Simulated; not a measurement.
# C4H6F2Ge: single points with varied inputs, part 2 of 2

Gaussian basis; the settings change from run to run.

**8. r2SCAN0/cc-pVDZ**

This run has D3(BJ) with three-body dispersion.

in.yaml

```yaml
crystal:
  periodic: [false, false, false]
  atoms:
    - {symbol: C, position_ang: [0.170342, -2.035815, -0.295039]}
    - {symbol: C, position_ang: [0.834109, -1.313271, 0.599617]}
    - {symbol: Ge, position_ang: [0.252010, 0.436492, 1.133947]}
    - {symbol: F, position_ang: [-0.707308, 0.338310, 2.573516]}
    - {symbol: F, position_ang: [1.650768, 1.303800, 1.675776]}
    - {symbol: C, position_ang: [-0.730973, 1.484344, -0.139552]}
    - {symbol: C, position_ang: [-0.552706, 1.354078, -1.448871]}
    - {symbol: H, position_ang: [-0.734575, -1.674615, -0.775246]}
    - {symbol: H, position_ang: [0.500519, -3.029633, -0.583507]}
    - {symbol: H, position_ang: [1.734256, -1.708956, 1.061416]}
    - {symbol: H, position_ang: [-1.446214, 2.206003, 0.244807]}
    - {symbol: H, position_ang: [0.155211, 0.645676, -1.869536]}
    - {symbol: H, position_ang: [-1.105038, 1.958788, -2.162426]}
basis:
  gaussian: {orbitals: cc-pVDZ}
hamiltonian: {xc: {name: r2SCAN0}, dispersion: d3bjatm}
output: {forces: true}
```

Started as:

```console
dft run in.yaml --threads 4 --pin off --events-out ev --progress --plain --max-ram 11315MiB
```

Output:

```text
Functional definition: r2SCAN0
  name "r2SCAN0"
  cite "Bursch, Neugebauer, Ehlert & Grimme, J. Chem. Phys. 156, 134105 (2022) doi:10.1063/5.0086040"
  cite "Furness, Kaplan, Ning, Perdew & Sun, J. Phys. Chem. Lett. 11, 8208 (2020) doi:10.1021/acs.jpclett.0c02405"
  cite "Furness, Kaplan, Ning, Perdew & Sun, J. Phys. Chem. Lett. 11, 9248 (2020) doi:10.1021/acs.jpclett.0c03077"
  parent r2scan
  parameter a = 0.25
  parameter k0 = 0.174
  parameter k1 = 0.065
  parameter a1 = 4.9479
  exchange = (1 - a)*r2scan_x(k0 = k0, k1 = k1, a1 = a1) + a*exact_x
  correlation = r2scan_c
1366 factors; integrals over basis functions are off by at most 9.9e-4 eV
mean field evaluation 1: about -66183.5329 eV, gradient 6.0e1 eV
mean field evaluation 2: about -66182.5273 eV, gradient 6.7e1 eV
mean field evaluation 4: about -66191.1911 eV, gradient 2.2e0 eV
mean field evaluation 8: about -66191.4010 eV, gradient 1.8e-1 eV
mean field evaluation 16: about -66191.4011 eV, gradient 6.7e-5 eV
mean field -66191.40106111 eV, -2432.4891228526 hartree, gradient 8.8e-6 eV, S^2 0.000000; 0 other end points of the search recorded, 0 dependent functions left out
the calculation of the forces begins
reference -66191.40106990 eV, -2432.4891231756 hartree; 40, 40 occupied and 101, 101 virtual orbitals, 1366 factors
Total energy: -66191.50475021 eV, -2432.4929333569 hartree
Atom 0 at     0.170342    -2.035815    -0.295039 Å, force    -0.093220    -0.094959    -0.123711 eV/Å
Atom 1 at     0.834109    -1.313271     0.599617 Å, force    -0.011766     0.360763     0.187721 eV/Å
Atom 2 at     0.252010     0.436492     1.133947 Å, force    -0.109438    -0.191868    -0.493849 eV/Å
Atom 3 at    -0.707308     0.338310     2.573516 Å, force    -0.158321    -0.011674     0.247878 eV/Å
Atom 4 at     1.650768     1.303800     1.675776 Å, force     0.235102     0.146554     0.099269 eV/Å
Atom 5 at    -0.730973     1.484344    -0.139552 Å, force     0.131493    -0.150535     0.354306 eV/Å
Atom 6 at    -0.552706     1.354078    -1.448871 Å, force     0.026623    -0.022006    -0.178492 eV/Å
Atom 7 at    -0.734575    -1.674615    -0.775246 Å, force    -0.147039     0.079799    -0.070683 eV/Å
Atom 8 at     0.500519    -3.029633    -0.583507 Å, force     0.059399    -0.158284    -0.039881 eV/Å
Atom 9 at     1.734256    -1.708956     1.061416 Å, force     0.162258    -0.058799     0.091519 eV/Å
Atom 10 at    -1.446214     2.206003     0.244807 Å, force    -0.123837     0.125997     0.083037 eV/Å
Atom 11 at     0.155211     0.645676    -1.869536 Å, force     0.120701    -0.126229    -0.050043 eV/Å
Atom 12 at    -1.105038     1.958788    -2.162426 Å, force    -0.091957     0.101242    -0.107069 eV/Å
Dipole moment:    -0.171547    -0.300335    -0.774139 e Å
```

Wall time 5.5 s (4 threads of Arm Neoverse V1, shared host); peak memory 0.44 GiB.

Largest force 0.541 eV/Å, dipole 4.07 D.

**9. LC-wPBE/def2-SVPD**

This run has a point charge of -1.00 e beside it, relativity set to scalar.

in.yaml, as its differences from that of step 8:

```diff
@@ -17,4 +17,4 @@
 basis:
-  gaussian: {orbitals: cc-pVDZ}
-hamiltonian: {xc: {name: r2SCAN0}, dispersion: d3bjatm}
+  gaussian: {orbitals: def2-SVPD, point_charges: [{charge: -1.00, position_ang: [5.314, 0.989, 0.121]}]}
+hamiltonian: {xc: {name: LC-wPBE}, pseudopotentials: {relativity: scalar}}
 output: {forces: true}
```

Same command.

Output:

```text
Functional definition: LC-wPBE
  name "LC-wPBE"
  cite "Vydrov & Scuseria, J. Chem. Phys. 125, 234109 (2006) doi:10.1063/1.2409292"
  cite "Heyd & Scuseria, J. Chem. Phys. 120, 7274 (2004) doi:10.1063/1.1668634"
  cite "Ernzerhof & Perdew, J. Chem. Phys. 109, 3313 (1998) doi:10.1063/1.476928"
  cite "Perdew, Burke & Ernzerhof, Phys. Rev. Lett. 77, 3865 (1996) doi:10.1103/PhysRevLett.77.3865"
  parent pbe
  parameter omega = 0.4/bohr
  exchange = pbe_x_sr(omega) + exact_x_lr(omega)
  correlation = pbe_c
1839 factors; their error is unknown
808 factors; integrals over basis functions are off by at most 2.9e-5 eV
mean field evaluation 1: about -66637.8212 eV, gradient 5.7e1 eV
mean field evaluation 2: about -66638.5779 eV, gradient 6.0e1 eV
mean field evaluation 4: about -66643.6169 eV, gradient 1.7e0 eV
mean field evaluation 8: about -66643.6280 eV, gradient 3.3e-2 eV
mean field evaluation 16: about -66643.5376 eV, gradient 2.1e-4 eV
mean field -66643.53762597 eV, -2449.1048351423 hartree, gradient 2.9e-5 eV, S^2 0.000000; 0 other end points of the search recorded, 0 dependent functions left out
the calculation of the forces begins
reference -66643.53762598 eV, -2449.1048351426 hartree; 40, 40 occupied and 172, 172 virtual orbitals, 1839 factors
Total energy: -66643.53762598 eV, -2449.1048351426 hartree
Relativity: scalar
Atom 0 at     0.170342    -2.035815    -0.295039 Å, force     0.004934     0.046776     0.090461 eV/Å
Atom 1 at     0.834109    -1.313271     0.599617 Å, force    -0.332443     0.321266     0.123961 eV/Å
Atom 2 at     0.252010     0.436492     1.133947 Å, force     0.808893    -0.026376    -0.791855 eV/Å
Atom 3 at    -0.707308     0.338310     2.573516 Å, force    -0.384161    -0.056857     0.411472 eV/Å
Atom 4 at     1.650768     1.303800     1.675776 Å, force    -0.337780     0.017230     0.088700 eV/Å
Atom 5 at    -0.730973     1.484344    -0.139552 Å, force     0.164502    -0.339258     0.272295 eV/Å
Atom 6 at    -0.552706     1.354078    -1.448871 Å, force    -0.025461    -0.045433     0.084381 eV/Å
Atom 7 at    -0.734575    -1.674615    -0.775246 Å, force    -0.212033     0.104603    -0.114618 eV/Å
Atom 8 at     0.500519    -3.029633    -0.583507 Å, force     0.117943    -0.195262    -0.057813 eV/Å
Atom 9 at     1.734256    -1.708956     1.061416 Å, force     0.239461     0.018844     0.078987 eV/Å
Atom 10 at    -1.446214     2.206003     0.244807 Å, force    -0.139468     0.188207     0.074452 eV/Å
Atom 11 at     0.155211     0.645676    -1.869536 Å, force     0.198609    -0.135313    -0.062324 eV/Å
Atom 12 at    -1.105038     1.958788    -2.162426 Å, force    -0.114863     0.171510    -0.127531 eV/Å
Dipole moment:     0.096894    -0.255426    -0.776046 e Å
```

It took 5.5 s on 4 threads of Arm Neoverse V1, shared host; peak memory 0.6 GiB.

Largest force 1.132 eV/Å, dipole 3.95 D.

**10. PBE0/ANO-RCC-VTZP**

Options: charge +1, multiplicity 2, restricted open-shell orbitals, D3(BJ) with three-body dispersion, the search for lower states set to full.

in.yaml, as its differences from that of step 9:

```diff
@@ -17,4 +17,7 @@
 basis:
-  gaussian: {orbitals: def2-SVPD, point_charges: [{charge: -1.00, position_ang: [5.314, 0.989, 0.121]}]}
-hamiltonian: {xc: {name: LC-wPBE}, pseudopotentials: {relativity: scalar}}
+  gaussian: {orbitals: ANO-RCC-VTZP}
+total_charge: 1
+magnetization: {spin_polarized: false, initial_magnetization: 1}
+hamiltonian: {xc: {name: PBE0}, dispersion: d3bjatm}
+scf: {lower_state_search: full}
 output: {forces: true}
```

The command is unchanged.

Output:

```text
Functional definition: PBE0
  name "PBE0"
  cite "Adamo & Barone, J. Chem. Phys. 110, 6158 (1999) doi:10.1063/1.478522"
  cite "Perdew, Burke & Ernzerhof, Phys. Rev. Lett. 77, 3865 (1996) doi:10.1103/PhysRevLett.77.3865"
  parent pbe
  parameter a = 0.25
  parameter kappa = 0.804
  parameter beta = 0.06672455060314922
  exchange = (1 - a)*pbe_x(kappa = kappa, mu = beta*pi^2/3) + a*exact_x
  correlation = pbe_c(beta = beta)
2192 factors; their error is unknown
mean field evaluation 1: about -66759.4107 eV, gradient 9.2e1 eV
mean field evaluation 2: about -66733.8852 eV, gradient 1.6e2 eV
mean field evaluation 4: about -66774.1561 eV, gradient 1.3e1 eV
mean field evaluation 8: about -66774.5999 eV, gradient 1.6e0 eV
mean field evaluation 16: about -66774.6423 eV, gradient 2.1e-1 eV
mean field evaluation 32: about -66774.8570 eV, gradient 1.7e-3 eV
mean field evaluation 64: about -66774.8361 eV, gradient 2.2e0 eV
mean field evaluation 96: about -66451.1518 eV, gradient 3.3e2 eV
mean field evaluation 128: about -66773.5080 eV, gradient 1.6e1 eV
mean field evaluation 160: about -66773.3419 eV, gradient 1.7e1 eV
mean field evaluation 192: about -66692.3032 eV, gradient 1.4e2 eV
mean field -66774.85695427 eV, -2453.9307314456 hartree, gradient 4.9e-7 eV, S^2 0.750000; 12 other end points of the search recorded, 0 dependent functions left out
the calculation of the forces begins
reference -66774.85701257 eV, -2453.9307335881 hartree; 40, 39 occupied and 267, 268 virtual orbitals, 2192 factors
Total energy: -66775.12650013 eV, -2453.9406370733 hartree
Relativity: scalar
Atom 0 at     0.170342    -2.035815    -0.295039 Å, force    -1.025680    -1.088211    -1.458569 eV/Å
Atom 1 at     0.834109    -1.313271     0.599617 Å, force     0.787148     0.583841     1.183654 eV/Å
Atom 2 at     0.252010     0.436492     1.133947 Å, force     0.470823     0.829420     2.136042 eV/Å
Atom 3 at    -0.707308     0.338310     2.573516 Å, force     0.226701    -0.049638    -0.817227 eV/Å
Atom 4 at     1.650768     1.303800     1.675776 Å, force    -0.516643    -0.459271    -0.493530 eV/Å
Atom 5 at    -0.730973     1.484344    -0.139552 Å, force    -0.205622     0.437590     1.460190 eV/Å
Atom 6 at    -0.552706     1.354078    -1.448871 Å, force     0.252006    -0.271442    -2.056753 eV/Å
Atom 7 at    -0.734575    -1.674615    -0.775246 Å, force     0.083411    -0.052891    -0.089509 eV/Å
Atom 8 at     0.500519    -3.029633    -0.583507 Å, force    -0.125142    -0.095939     0.182492 eV/Å
Atom 9 at     1.734256    -1.708956     1.061416 Å, force     0.239090     0.265442    -0.153691 eV/Å
Atom 10 at    -1.446214     2.206003     0.244807 Å, force    -0.237211    -0.264353     0.156314 eV/Å
Atom 11 at     0.155211     0.645676    -1.869536 Å, force    -0.116768    -0.006667    -0.063448 eV/Å
Atom 12 at    -1.105038     1.958788    -2.162426 Å, force     0.167886     0.172121     0.014037 eV/Å
Dipole moment:    -0.364467    -0.638715    -1.646516 e Å
```

Run time: 3.6 min. Hardware: 4 threads of Arm Neoverse V1, shared host; peak memory 3.2 GiB.

Largest force 2.339 eV/Å.

**11. The runs in one table**

| level | charge | multiplicity | geometry | functions | energy (eV) | time |
| --- | --- | --- | --- | --- | --- | --- |
| PBE-QIDH/STO-3G | 0 | 1 | relaxed | 54 | -65385.905 | 0.65 s |
| PBE/def2-mTZVP | 0 | 1 | shaken, point charge | 168 | -66655.259 | 2.1 s |
| B2GP-PLYP/def2-TZVPD | 0 | 3 | relaxed | 336 | -66649.642 | 2 min |
| wB97M-V/cc-pVTZ | 0 | 1 | shaken | 307 | -66185.641 | 10 s |
| B3LYP/aug-pcseg-2 | 0 | 1 | relaxed | 473 | -66205.608 | 29 s |
| wB97X-V/def2-TZVP | 0 | 3 | relaxed | 270 | -66190.263 | 36 s |
| r2SCAN0/cc-pVDZ | 0 | 1 | relaxed | 141 | -66191.505 | 5.5 s |
| LC-wPBE/def2-SVPD | 0 | 1 | relaxed, point charge | 212 | -66643.538 | 5.5 s |
| PBE0/ANO-RCC-VTZP | 1 | 2 | relaxed | 307 | -66775.127 | 3.6 min |

**12. Summary of results**

This closing draws on all 2 parts.

| quantity | value |
| --- | --- |
| runs | 9 |
| quickest | PBE-QIDH/STO-3G, 0.65 s |
| slowest | PBE0/ANO-RCC-VTZP, 3.6 min |
| spread of total energies, same state and geometry | 819.7 eV |
| dipole, same state and geometry | 4.04 to 4.07 D |

**Reading.** PBE0/ANO-RCC-VTZP took 332 times as long as PBE-QIDH/STO-3G. The jobs differ in tasks and options as well as level. The totals spread over 820 eV; they can't be compared across methods or bases. At the PBE0-D4/def2-TZVP geometry and in the same state, the sound runs without point charges leave forces up to 0.54 eV/Å (r2SCAN0/cc-pVDZ).
